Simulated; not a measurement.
# Sn3GeO8: further runs on a relaxed guess, part 2 of 3

The task, for Sn3GeO8: compute bands, density of states and charges, tighten the relaxation and compute its phonons.

DFT PBE, scalar-relativistic, plane waves, PAW. The steps go on from the part before.

## Step 4: Relaxing to 0.001 eV/Å, on the response runs' mesh and smearing

Contents of input.yaml:

```yaml
crystal:
  lattice:
    - [3.3457947416, -3.3604078317, 0.0]
    - [3.3457947416, 3.3604078317, 0.0]
    - [0.0, 0.0, 6.3189493527]
  atoms:
    - { symbol: Sn, position: [0.5, 0.5, 0.5] }
    - { symbol: Sn, position: [0.0, 0.0, 0.7564887655] }
    - { symbol: Sn, position: [0.0, 0.0, 0.2435112345] }
    - { symbol: Ge, position: [0.5, 0.5, 0.0] }
    - { symbol: O, position: [0.2071965298, 0.2071965298, 0.0] }
    - { symbol: O, position: [0.1923316111, 0.1923316111, 0.5] }
    - { symbol: O, position: [0.7928034702, 0.7928034702, 0.0] }
    - { symbol: O, position: [0.8076683889, 0.8076683889, 0.5] }
    - { symbol: O, position: [0.6871980573, 0.3128019427, 0.7659828114] }
    - { symbol: O, position: [0.6871980573, 0.3128019427, 0.2340171886] }
    - { symbol: O, position: [0.3128019427, 0.6871980573, 0.7659828114] }
    - { symbol: O, position: [0.3128019427, 0.6871980573, 0.2340171886] }
basis:
  ecutwfc: 420
kpoints:
  mp_grid: { grid: [6, 6, 4] }
hamiltonian:
  xc: pbe
scf:
  occupations: { method: fixed }
output:
  forces: true
  stress: true
  eigenvalues: true
relax:
  adjacent_minimum: "off"
  f_tol: 0.001
  max_steps: 60
  cell: { stress_tol: 0.01 }
```

Run with:

```sh
dft run input.yaml --threads 1 --pin off --max-ram 2560MiB --backend cpu --events-out ev --progress --plain --runs-dir out
```

The program printed:

```text
Warning: RAYON_NUM_THREADS=1 ignored (pool sized by the plan → 1); use --threads N
Engine: dft, x86_64-unknown-linux-gnu
Pseudopotentials: kind: paw
Pseudopotential: Sn, paw, valence charge 14, recommended cutoff 420 eV (normal), Sn.paw
Pseudopotential: Ge, paw, valence charge 14, recommended cutoff 420 eV (normal), Ge.paw
Pseudopotential: O, paw, valence charge 6, recommended cutoff 420 eV (normal), O.paw
Functional definition: PBE
  parameter kappa = 0.804
  parameter beta = 0.06672455060314922
  exchange = pbe_x(kappa = kappa, mu = beta*pi^2/3)
  correlation = pbe_c(beta = beta)
Crystal: 12 atoms, lattice volume = 142.091 Å³
Basis set: ecut = 420 eV, 2773 PW (Γ), exchange–correlation on 64×64×90 points (8 copies of the dense FFT grid, shifted against one another)
Bands: 64, of which v1, the nominal top of the filled ones, is band 52 counted from 1 (51 counted from 0)
Symmetry: 8 space group operations
Space group: Cmmm (ITA 65), of the structure as read, at distance tolerance 5.2e-5 Å
k-points: 39 of 144
Non-local potential: Sn, projectors of the file, l = 0: 2, l = 1: 2, l = 2: 2, l = 3: 2
Non-local potential: Ge, projectors of the file, l = 0: 2, l = 1: 2, l = 2: 3, l = 3: 1
Non-local potential: O, projectors of the file, l = 0: 2, l = 1: 2, l = 2: 1
PAW form: soft (Blöchl's): semilocal exchange-correlation on the pseudo side does not see the compensation charge
PAW one-centre angular grid: Sn, 590 points (default); XC on 64 Gauss nodes
PAW one-centre angular grid: Ge, 590 points (default); XC on 64 Gauss nodes
PAW one-centre angular grid: O, 110 points (default); XC on 64 Gauss nodes
Initial density: superposition of atomic densities (neutral atoms: chi_scale 0, normalization atom), corrected by the library's trained network
Initial wavefunctions: pseudopotential atomic-orbital guess
Functional: x = pbe(κ = 0.804, μ = 0.2195149727645171), c = pbe(β = 0.06672455060314922)
SCF iter   1: F=—  HF=-26906.306782 eV  |F-HF|=—  |Δ(HF+E_count)|=         —  Δρ=1.54e-3  dr2=2.94e-3  ethr=1.77e-3  ⟨swp⟩=4.6  Hψ=9196  notcnv=0  defer=372
preconditioner: auto → Resta (q_TF=auto, 2.590 Å⁻¹)  ε∞=3.6  [insulator: Δε(μ)=0.637 eV  Ē_g=19.889 eV  n_scr=36 (ndim 8)  ℏωp=31.8 eV  f_vac=0.032  ε∞_Penn≈3.6]
SCF iter   2: F=—  HF=-26906.307763 eV  |F-HF|=—  |Δ(HF+E_count)|=   9.80e-4  Δρ=8.28e-4  dr2=6.72e-4  ethr=2.83e-6  ⟨swp⟩=2.0  Hψ=4993  notcnv=0  defer=390
SCF iter   3: F=—  HF=-26906.308185 eV  |F-HF|=—  |Δ(HF+E_count)|=   4.22e-4  Δρ=3.72e-4  dr2=1.78e-4  ethr=6.46e-7  ⟨swp⟩=2.0  Hψ=4321  notcnv=0  defer=390
SCF iter   4: F=—  HF=-26906.308234 eV  |F-HF|=—  |Δ(HF+E_count)|=   4.92e-5  Δρ=9.96e-5  dr2=1.24e-5  ethr=1.71e-7  ⟨swp⟩=2.0  Hψ=3071  notcnv=0  defer=323
SCF iter   5: F=—  HF=-26906.308260 eV  |F-HF|=—  |Δ(HF+E_count)|=   2.55e-5  Δρ=5.62e-5  dr2=3.78e-6  ethr=1.20e-8  ⟨swp⟩=2.0  Hψ=4255  notcnv=0  defer=278
SCF iter   6: F=—  HF=-26906.308260 eV  |F-HF|=—  |Δ(HF+E_count)|=   1.77e-7  Δρ=2.05e-5  dr2=5.26e-7  ethr=3.63e-9  ⟨swp⟩=2.0  Hψ=3295  notcnv=0  defer=279
SCF iter   7: F=-26906.308260 eV  HF=-26906.308260 eV  |F-HF|=1.95e-8  |Δ(HF+E_count)|=   2.29e-7  Δρ=5.35e-6  dr2=2.94e-8  ethr=9.62e-11  ⟨swp⟩=13.9  Hψ=13010  notcnv=0
SCF 1 converged in 7 iterations: F = -26906.308260 eV  dr2 = 2.94e-8
relax step   1: F+E_penalty+E_count = -26906.30826015 eV  Δ(F+E_penalty+E_count) = +0.000e0 eV  max|allowed force component| = 5.987e-3 eV/Å  Δτ_max = 0.0000 Å  P = +0.001 GPa  Ω = 142.091 Å³  (7 SCF iters, dr2 threshold 1.00e-7 eV, accepted)
Crystal: 12 atoms, lattice volume = 142.087 Å³
Initial density: handed on by an earlier stage of this run
Initial wavefunctions: those handed on with the density
iter 1 solved again at ethr=3.56e-10 eV; its pass at ethr=3.10e-3 eV (dr2=3.71e-7 eV) is discarded
SCF iter   1: F=—  HF=-26906.308268 eV  |F-HF|=—  |Δ(HF+E_count)|=         —  Δρ=2.45e-5  dr2=3.98e-7  ethr=3.56e-10  ⟨swp⟩=2.6  Hψ=9104  notcnv=0  defer=1
preconditioner: auto → Resta (q_TF=auto, 2.590 Å⁻¹)  ε∞=3.6  [insulator: Δε(μ)=0.628 eV  Ē_g=19.884 eV  n_scr=36 (ndim 8)  ℏωp=31.8 eV  f_vac=0.033  ε∞_Penn≈3.6]
SCF iter   2: F=—  HF=-26906.308287 eV  |F-HF|=—  |Δ(HF+E_count)|=   1.96e-5  Δρ=1.30e-5  dr2=1.19e-7  ethr=3.56e-10  ⟨swp⟩=2.0  Hψ=4255  notcnv=0  defer=1
SCF iter   3: F=—  HF=-26906.308287 eV  |F-HF|=—  |Δ(HF+E_count)|=   3.54e-9  Δρ=5.87e-6  dr2=3.82e-8  ethr=1.15e-10  ⟨swp⟩=2.0  Hψ=4255  notcnv=0  defer=1
SCF iter   4: F=-26906.308287 eV  HF=-26906.308287 eV  |F-HF|=1.09e-11  |Δ(HF+E_count)|=   8.40e-9  Δρ=1.10e-6  dr2=1.10e-9  ethr=3.17e-12  ⟨swp⟩=8.4  Hψ=13050  notcnv=0
SCF 2 converged in 4 iterations: F = -26906.308287 eV  dr2 = 1.10e-9
relax step   2: F+E_penalty+E_count = -26906.30828737 eV  Δ(F+E_penalty+E_count) = -2.722e-5 eV  max|allowed force component| = 4.166e-3 eV/Å  Δτ_max = 0.0001 Å  P = +0.000 GPa  Ω = 142.087 Å³  energy of the carried Pulay correction = +2.135e-5 eV  (4 SCF iters, dr2 threshold 3.30e-9 eV, accepted)
Crystal: 12 atoms, lattice volume = 142.077 Å³
iter 1 solved again at ethr=1.29e-9 eV; its pass at ethr=3.10e-3 eV (dr2=1.34e-6 eV) is discarded
SCF iter   1: F=—  HF=-26906.308322 eV  |F-HF|=—  |Δ(HF+E_count)|=         —  Δρ=4.23e-5  dr2=1.48e-6  ethr=1.29e-9  ⟨swp⟩=3.1  Hψ=9503  notcnv=0  defer=112
SCF iter   2: F=—  HF=-26906.308341 eV  |F-HF|=—  |Δ(HF+E_count)|=   1.90e-5  Δρ=2.28e-5  dr2=3.99e-7  ethr=1.29e-9  ⟨swp⟩=2.0  Hψ=3163  notcnv=0  defer=112
SCF iter   3: F=—  HF=-26906.308341 eV  |F-HF|=—  |Δ(HF+E_count)|=   4.29e-8  Δρ=1.04e-5  dr2=1.21e-7  ethr=3.83e-10  ⟨swp⟩=2.0  Hψ=3207  notcnv=0  defer=112
SCF iter   4: F=—  HF=-26906.308341 eV  |F-HF|=—  |Δ(HF+E_count)|=   2.53e-8  Δρ=1.59e-6  dr2=2.58e-9  ethr=1.16e-10  ⟨swp⟩=2.0  Hψ=3335  notcnv=0  defer=112
SCF iter   5: F=-26906.308341 eV  HF=-26906.308341 eV  |F-HF|=0.00e0  |Δ(HF+E_count)|=  3.06e-10  Δρ=5.92e-7  dr2=3.35e-10  ethr=1.43e-12  ⟨swp⟩=10.1  Hψ=12554  notcnv=0
SCF 3 converged in 5 iterations: F = -26906.308341 eV  dr2 = 3.35e-10
relax step   3: F+E_penalty+E_count = -26906.30834110 eV  Δ(F+E_penalty+E_count) = -5.372e-5 eV  max|allowed force component| = 1.390e-3 eV/Å  Δτ_max = 0.0002 Å  P = -0.000 GPa  Ω = 142.077 Å³  energy of the carried Pulay correction = +7.094e-5 eV  (5 SCF iters, dr2 threshold 1.49e-9 eV, accepted)
[... 7 lines left out ...]
relax step   4: F+E_penalty+E_count = -26906.30833962 eV  Δ(F+E_penalty+E_count) = +1.482e-6 eV  max|allowed force component| = 9.489e-4 eV/Å  Δτ_max = 0.0001 Å  P = +0.001 GPa  Ω = 142.077 Å³  energy of the carried Pulay correction = +6.934e-5 eV  (5 SCF iters, dr2 threshold 1.21e-10 eV, accepted)
[... 12 lines left out ...]
relax step   5: F+E_penalty+E_count = -26906.30820472 eV  Δ(F+E_penalty+E_count) = +1.349e-4 eV  max|allowed force component| = 9.507e-4 eV/Å  Δτ_max = 0.0000 Å  P = -0.000 GPa  Ω = 142.077 Å³  stress off target by 3.34e-2 GPa  SCF on the basis re-selected at this cell (its energy is not comparable with the rows above)  (7 SCF iters)
[... 8 lines left out ...]
relax step   6: F+E_penalty+E_count = -26906.30814241 eV  Δ(F+E_penalty+E_count) = +6.231e-5 eV  max|allowed force component| = 1.059e-3 eV/Å  Δτ_max = 0.0001 Å  P = -0.006 GPa  Ω = 142.088 Å³  energy of the carried Pulay correction = -6.585e-5 eV  (4 SCF iters, dr2 threshold 2.79e-9 eV, accepted)
[... 10 lines left out ...]
relax step   7: F+E_penalty+E_count = -26906.30818065 eV  Δ(F+E_penalty+E_count) = -3.824e-5 eV  max|allowed force component| = 5.160e-4 eV/Å  Δτ_max = 0.0001 Å  P = +0.004 GPa  Ω = 142.081 Å³  energy of the carried Pulay correction = -2.774e-5 eV  (6 SCF iters, dr2 threshold 7.01e-11 eV, accepted)
iter 1 solved again at ethr=8.75e-8 eV; its pass at ethr=3.10e-3 eV (dr2=9.11e-5 eV) is discarded
SCF iter   1: F=—  HF=-26906.308241 eV  |F-HF|=—  |Δ(HF+E_count)|=         —  Δρ=3.08e-6  dr2=6.20e-9  ethr=8.75e-8  ⟨swp⟩=3.1  Hψ=14906  notcnv=0  defer=380
eigensolver tolerance schedule: the retry pair's looser diagonalisation over-reported the residual by 14674.60 of it (diagonalisation noise at 0.71 of the residual, at the tolerance the schedule requests for it); recorded, not acted on — ethr = c·dr2/N_el stays at c = 1.0e-1
preconditioner: auto → Resta (q_TF=auto, 2.590 Å⁻¹)  ε∞=3.6  [insulator: Δε(μ)=0.629 eV  Ē_g=19.888 eV  n_scr=36 (ndim 8)  ℏωp=31.8 eV  f_vac=0.033  ε∞_Penn≈3.6]
SCF iter   2: F=—  HF=-26906.308261 eV  |F-HF|=—  |Δ(HF+E_count)|=   1.99e-5  Δρ=2.65e-6  dr2=5.50e-9  ethr=5.97e-12  ⟨swp⟩=4.0  Hψ=7030  notcnv=0  defer=365
SCF iter   3: F=—  HF=-26906.308261 eV  |F-HF|=—  |Δ(HF+E_count)|=   1.07e-9  Δρ=1.58e-6  dr2=1.33e-9  ethr=5.29e-12  ⟨swp⟩=2.1  Hψ=3733  notcnv=0  defer=365
SCF iter   4: F=—  HF=-26906.308261 eV  |F-HF|=—  |Δ(HF+E_count)|=  4.62e-10  Δρ=4.25e-7  dr2=1.03e-10  ethr=1.28e-12  ⟨swp⟩=2.0  Hψ=4255  notcnv=0  defer=365
SCF iter   5: F=—  HF=-26906.308261 eV  |F-HF|=—  |Δ(HF+E_count)|=  8.73e-11  Δρ=1.69e-7  dr2=2.58e-11  ethr=1.00e-12  ⟨swp⟩=1.2  Hψ=2245  notcnv=0  defer=365
SCF iter   6: F=-26906.308261 eV  HF=-26906.308261 eV  |F-HF|=0.00e0  |Δ(HF+E_count)|=    0.00e0  Δρ=3.52e-8  dr2=1.33e-12  ethr=1.00e-12  ⟨swp⟩=13.9  Hψ=15268  notcnv=0
SCF 8 converged in 6 iterations: F = -26906.308261 eV  dr2 = 1.33e-12
relax step   8: F+E_penalty+E_count = -26906.30826059 eV  Δ(F+E_penalty+E_count) = -7.994e-5 eV  max|allowed force component| = 5.213e-4 eV/Å  Δτ_max = 0.0000 Å  P = +0.005 GPa  Ω = 142.081 Å³  stress off target by 4.63e-3 GPa  SCF on the basis re-selected at this cell (its energy is not comparable with the rows above)  (6 SCF iters)
basis re-selected at this cell: Δ(F+E_penalty+E_count) = -7.994e-5 eV, ΔP = +0.000 GPa vs the last step (what re-selecting the basis moved, of the pressure what is left beyond the Pulay correction that the steps carried, after the strain that the cell walked since its last selection, with what the two solves' SCF thresholds leave and, on support functions, any second-order correction that the steps lacked; it is no measure of the basis error at this ecutwfc). This SCF's stress stands 4.63e-3 GPa from its target on what of the cell is left free (relax.cell.stress_tol is 1.00e-2 GPa) and its largest allowed force component is 5.21e-4 eV/Å (relax.f_tol is 1.00e-3 eV/Å): within both
SCF converged after 6 iterations
Free energy (F): -26906.308261 eV
Harris-Foulkes:  -26906.308261 eV  (|F-HF|=0.00e0)
Internal energy: -26906.308261 eV  (E = F + TS)
E sigma→0 (E₀):  -26906.308261 eV
Fermi energy:    9.031219 eV
--- Per-component energies (eV) ---
  E_band       = -341.761224
  E_kinetic    = 2080.917506
  E_local      = -7311.861783  (includes V_loc(G=0)·N_el)
  E_nonlocal   = 722.011294
  E_hartree    = 3496.056540
  E_xc         = -1801.670815
  E_vxc        = -1094.227832  (∫ρ·V_xc dr)
  E_paw        = -15736.325463  (= ΣΔE_a)
  E_vpaw       = -1730.733726  (= ΣTr[D̂ρ^β])
  E_aug_tail   = 0.020240  (compensation charges beyond the density's cutoff)
  E_ewald      = -8355.455780
  E_smearing   = -0.000000  (= −TS)
  E_closure    = 0.000000  (closes the sum)
  Σ components = -26906.308261   (vs F -26906.308261, Δ=0.00e0)
--- Forces (eV/Å), atoms counted from 1 ---
  atom   1  Sn    -0.00000000     0.00000000     0.00000000
  atom   2  Sn     0.00000000     0.00000000     0.00016282
  atom   3  Sn     0.00000000     0.00000000    -0.00016282
  atom   4  Ge     0.00000000     0.00000000     0.00000000
  atom   5  O     -0.00050945     0.00000000     0.00000000
  atom   6  O     -0.00013611     0.00000000     0.00000000
  atom   7  O      0.00050945     0.00000000     0.00000000
  atom   8  O      0.00013611     0.00000000     0.00000000
  atom   9  O      0.00000000    -0.00052131    -0.00033101
  atom  10  O      0.00000000    -0.00052131     0.00033101
  atom  11  O     -0.00000000     0.00052131    -0.00033101
  atom  12  O     -0.00000000     0.00052131     0.00033101
  max |Σ_I F_I| component: 1.63e-19 eV/Å
--- Stress (GPa, compression-positive) ---
        0.004384       0.000000       0.000000
        0.000000       0.004630       0.000000
        0.000000       0.000000       0.004516
  P = ⅓ Tr σ = 0.0045 GPa (0.045 kbar)
--- Band table (eV; the first three rows and the last of 39) ---
  k-point 0: bands = ["-15.0464", "-15.0428", "-14.8912", "-14.8771", "-14.8700", "-12.1169", "-12.0724", "-11.6168", "-11.5402", "-11.5046", "-11.3093", "-11.2914", "-11.2714", "-11.2164", "-11.2105", "-11.1368", "-11.1261", "-11.1153", "-11.1007", "-11.0789", "-10.1176", "-8.4936", "-8.3529", "-8.2894", "-8.0628", "-7.0321", "-6.8438", "-6.8014", "0.2639", "1.3480", "1.7976", "4.3919", "4.4903", "4.6315", "4.9615", "4.9721", "5.0386", "5.1403", "5.7623", "6.0129", "6.3584", "6.7092", "6.9506", "7.1564", "7.4631", "7.4994", "7.5288", "7.5952", "7.8344", "8.2553", "8.3364", "9.0312", "9.6597", "14.2168", "14.6196", "14.7625", "14.8526", "15.5057", "18.0013", "18.8252", "19.3834", "19.4189", "19.4237", "19.5542"]
  k-point 1: bands = ["-15.0452", "-15.0413", "-14.8905", "-14.8771", "-14.8700", "-12.0769", "-11.9813", "-11.6314", "-11.6143", "-11.4361", "-11.4221", "-11.3032", "-11.2587", "-11.2159", "-11.1957", "-11.1419", "-11.1266", "-11.1247", "-11.1165", "-11.1154", "-10.0324", "-9.1429", "-8.0552", "-7.9173", "-7.7122", "-7.1826", "-7.0404", "-6.8878", "0.1489", "1.0817", "2.6472", "4.5427", "4.5836", "4.6649", "4.8637", "4.9927", "5.3333", "5.5154", "5.7733", "5.8687", "5.9258", "6.0744", "6.6095", "6.6906", "7.0163", "7.0589", "7.6902", "7.9128", "7.9402", "8.3043", "8.3472", "8.9184", "10.7041", "13.5645", "14.8253", "15.3425", "15.4041", "16.1370", "17.5965", "18.1736", "18.5616", "18.8960", "19.7186", "19.9782"]
  k-point 2: bands = ["-15.0440", "-15.0398", "-14.8897", "-14.8771", "-14.8699", "-12.0301", "-11.7517", "-11.7179", "-11.6662", "-11.6458", "-11.3555", "-11.2888", "-11.2236", "-11.2153", "-11.2130", "-11.1677", "-11.1454", "-11.1439", "-11.1271", "-11.1155", "-9.8285", "-9.5953", "-7.6302", "-7.5994", "-7.4748", "-7.4629", "-7.2352", "-7.1277", "0.0468", "1.0106", "4.0731", "4.0761", "4.3813", "4.7550", "4.8697", "5.0605", "5.3781", "5.6198", "5.9713", "5.9956", "6.0345", "6.1075", "6.1290", "6.1855", "6.2031", "6.2835", "7.8225", "8.0914", "8.2620", "8.3197", "8.3399", "8.7120", "12.1889", "12.3890", "15.1432", "15.5975", "16.3867", "17.3062", "17.5171", "17.5509", "17.6094", "17.7844", "20.0975", "20.1879"]
  k-point 38: bands = ["-15.0460", "-15.0407", "-14.8900", "-14.8760", "-14.8702", "-11.8690", "-11.7631", "-11.7621", "-11.7282", "-11.7259", "-11.6543", "-11.2669", "-11.2317", "-11.2012", "-11.2002", "-11.1697", "-11.1469", "-11.1456", "-11.1202", "-11.1172", "-8.6166", "-8.4347", "-8.3316", "-8.1827", "-7.7338", "-7.6956", "-7.5777", "-7.5663", "1.3416", "1.7870", "1.9384", "2.2844", "4.8677", "4.9058", "5.0135", "5.0717", "5.1676", "5.6498", "5.7605", "5.7949", "6.0083", "6.1295", "6.1338", "6.5556", "7.7575", "7.8319", "7.9137", "8.0523", "8.2126", "8.2282", "8.2412", "8.2866", "13.3300", "13.4391", "13.6196", "13.7953", "17.0591", "17.2762", "17.8778", "18.1123", "18.9705", "19.3679", "19.3750", "19.3868"]
--- Relaxed structure (6 steps of the walk, 6 accepted, 2 SCFs on fresh bases) ---
  F+E_penalty+E_count = -26906.30826059 eV   max|allowed force component| = 5.213e-4 eV/Å   (the final SCF, on the basis selected at the relaxed cell)
  cell:  # Å, volume = 142.0811 Å³
    - [3.345645533557585, -3.3603693971872106, 0.0]
    - [3.345645533557585, 3.3603693971872106, 0.0]
    - [0.0, 0.0, 6.318867665153988]
  atoms:
    - { symbol: Sn, position: [0.49999999999999994, 0.49999999999999994, 0.49999999999999994] }
    - { symbol: Sn, position: [2.0895121193840993e-22, -7.152781164090895e-22, 0.7564952175242189] }
    - { symbol: Sn, position: [2.0895121193840993e-22, -7.152781164090895e-22, 0.2435047824757812] }
    - { symbol: Ge, position: [0.49999999999999994, 0.49999999999999994, 2.904340500213291e-22] }
    - { symbol: O, position: [0.20725445084766883, 0.20725445084766883, 2.904340500213291e-22] }
    - { symbol: O, position: [0.19235547526274396, 0.19235547526274396, 0.49999999999999994] }
    - { symbol: O, position: [0.7927455491523312, 0.7927455491523312, 2.904340500213291e-22] }
    - { symbol: O, position: [0.8076445247372559, 0.8076445247372559, 0.49999999999999994] }
    - { symbol: O, position: [0.6872357146206656, 0.3127642853793343, 0.7659736979649738] }
    - { symbol: O, position: [0.6872357146206656, 0.3127642853793343, 0.23402630203502617] }
    - { symbol: O, position: [0.3127642853793343, 0.6872357146206656, 0.7659736979649738] }
    - { symbol: O, position: [0.3127642853793343, 0.6872357146206656, 0.23402630203502617] }
```

It took 5.4 min on 1 thread of Intel Xeon at 2.50GHz (Skylake/Cascade Lake), shared host; peak memory 0.6 GiB.

Step by step:

```
step  energy from step 1 (eV/cell)  largest force component (eV/Å)  pressure (GPa)  volume (Å³)
   1                        0.0000                          0.0060            0.00       142.09
   2                        0.0000                          0.0042            0.00       142.09
   3                       -0.0001                          0.0014            0.00       142.08
   4                       -0.0001                          0.0009            0.00       142.08
   5                        0.0001                          0.0010            0.00       142.08
   6                        0.0001                          0.0011           -0.01       142.09
   7                        0.0001                          0.0005            0.00       142.08
   8                        0.0000                          0.0005            0.00       142.08
```

Step 1 is the start. Steps 5, 8 each repeat the geometry before them on a plane-wave basis chosen anew, so the energy can jump there without any move.

Lengths and angles in the start's conventional setting:

|  | before | after | change |
| --- | --- | --- | --- |
| a (Å) | 6.692 | 6.691 | 0.0 % |
| b (Å) | 6.721 | 6.721 | 0.0 % |
| c (Å) | 6.319 | 6.319 | 0.0 % |
| volume (Å³/atom) | 11.84 | 11.84 | 0.0 % |
| shortest distance (Å) | 1.942 | 1.942 | 0.0 % |
| space group (0.01 Å) | Cmmm | Cmmm | same |

Forces and stress were held to the start's 8 operations: a distortion of lower symmetry was not tested.

[end of part 2 of 3]
